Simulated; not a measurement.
Set up this calculation, as the native input.

```yaml
Task: single point
Functional: PBE
Potentials_or_basis: built-in PAW earlier set
Cutoff: "710 eV (not typed: the program's choice for these potentials)"
k_mesh: 6 × 6 × 6
Occupations: fermi-dirac, width 0.05 eV
Spin: no spin polarisation
```

The system is In3Cu.

```xyz
4
Lattice="4.4828 0.0000 0.0000 0.0000 4.4828 0.0000 0.0000 0.0000 4.4828" Properties=species:S:1:pos:R:3 pbc="T T T"
In    2.2414    2.2414    0.0000
In    2.2414    0.0000    2.2414
In    0.0000    2.2414    2.2414
Cu    0.0000    0.0000    0.0000
```

The cell comes from a database or a generator and needn't be the stable form of this composition.

One way to write it, as run:

input.yaml

```yaml
crystal:
  lattice:
    - [4.482767, 0.0, 0.0]
    - [0.0, 4.482767, 0.0]
    - [0.0, 0.0, 4.482767]
  atoms:
    - { symbol: In, position: [0.5, 0.5, 0.0] }
    - { symbol: In, position: [0.5, 0.0, 0.5] }
    - { symbol: In, position: [0.0, 0.5, 0.5] }
    - { symbol: Cu, position: [0.0, 0.0, 0.0] }
hamiltonian:
  xc: pbe
  pseudopotentials: { kind: paw, source: dft }
kpoints:
  mp_grid: { grid: [6, 6, 6] }
scf:
  occupations: { method: fermi_dirac, width: 0.05 }
output:
  forces: true
  stress: true
  eigenvalues: true
```

Potentials or basis: built-in PAW earlier set.

Command:

```console
$ dft run input.yaml --threads 2 --pin off --max-ram 5632MiB --backend cpu --events-out ev --progress --plain --runs-dir out
```

It gave:

```yaml
Pressure: 0.6 GPa
Band_gap_on_the_k_mesh: none (metal or under the smearing width)
```

It took 7 s on 2 threads of Arm Neoverse V1, with other jobs on the host, peak memory 0.52 GiB.
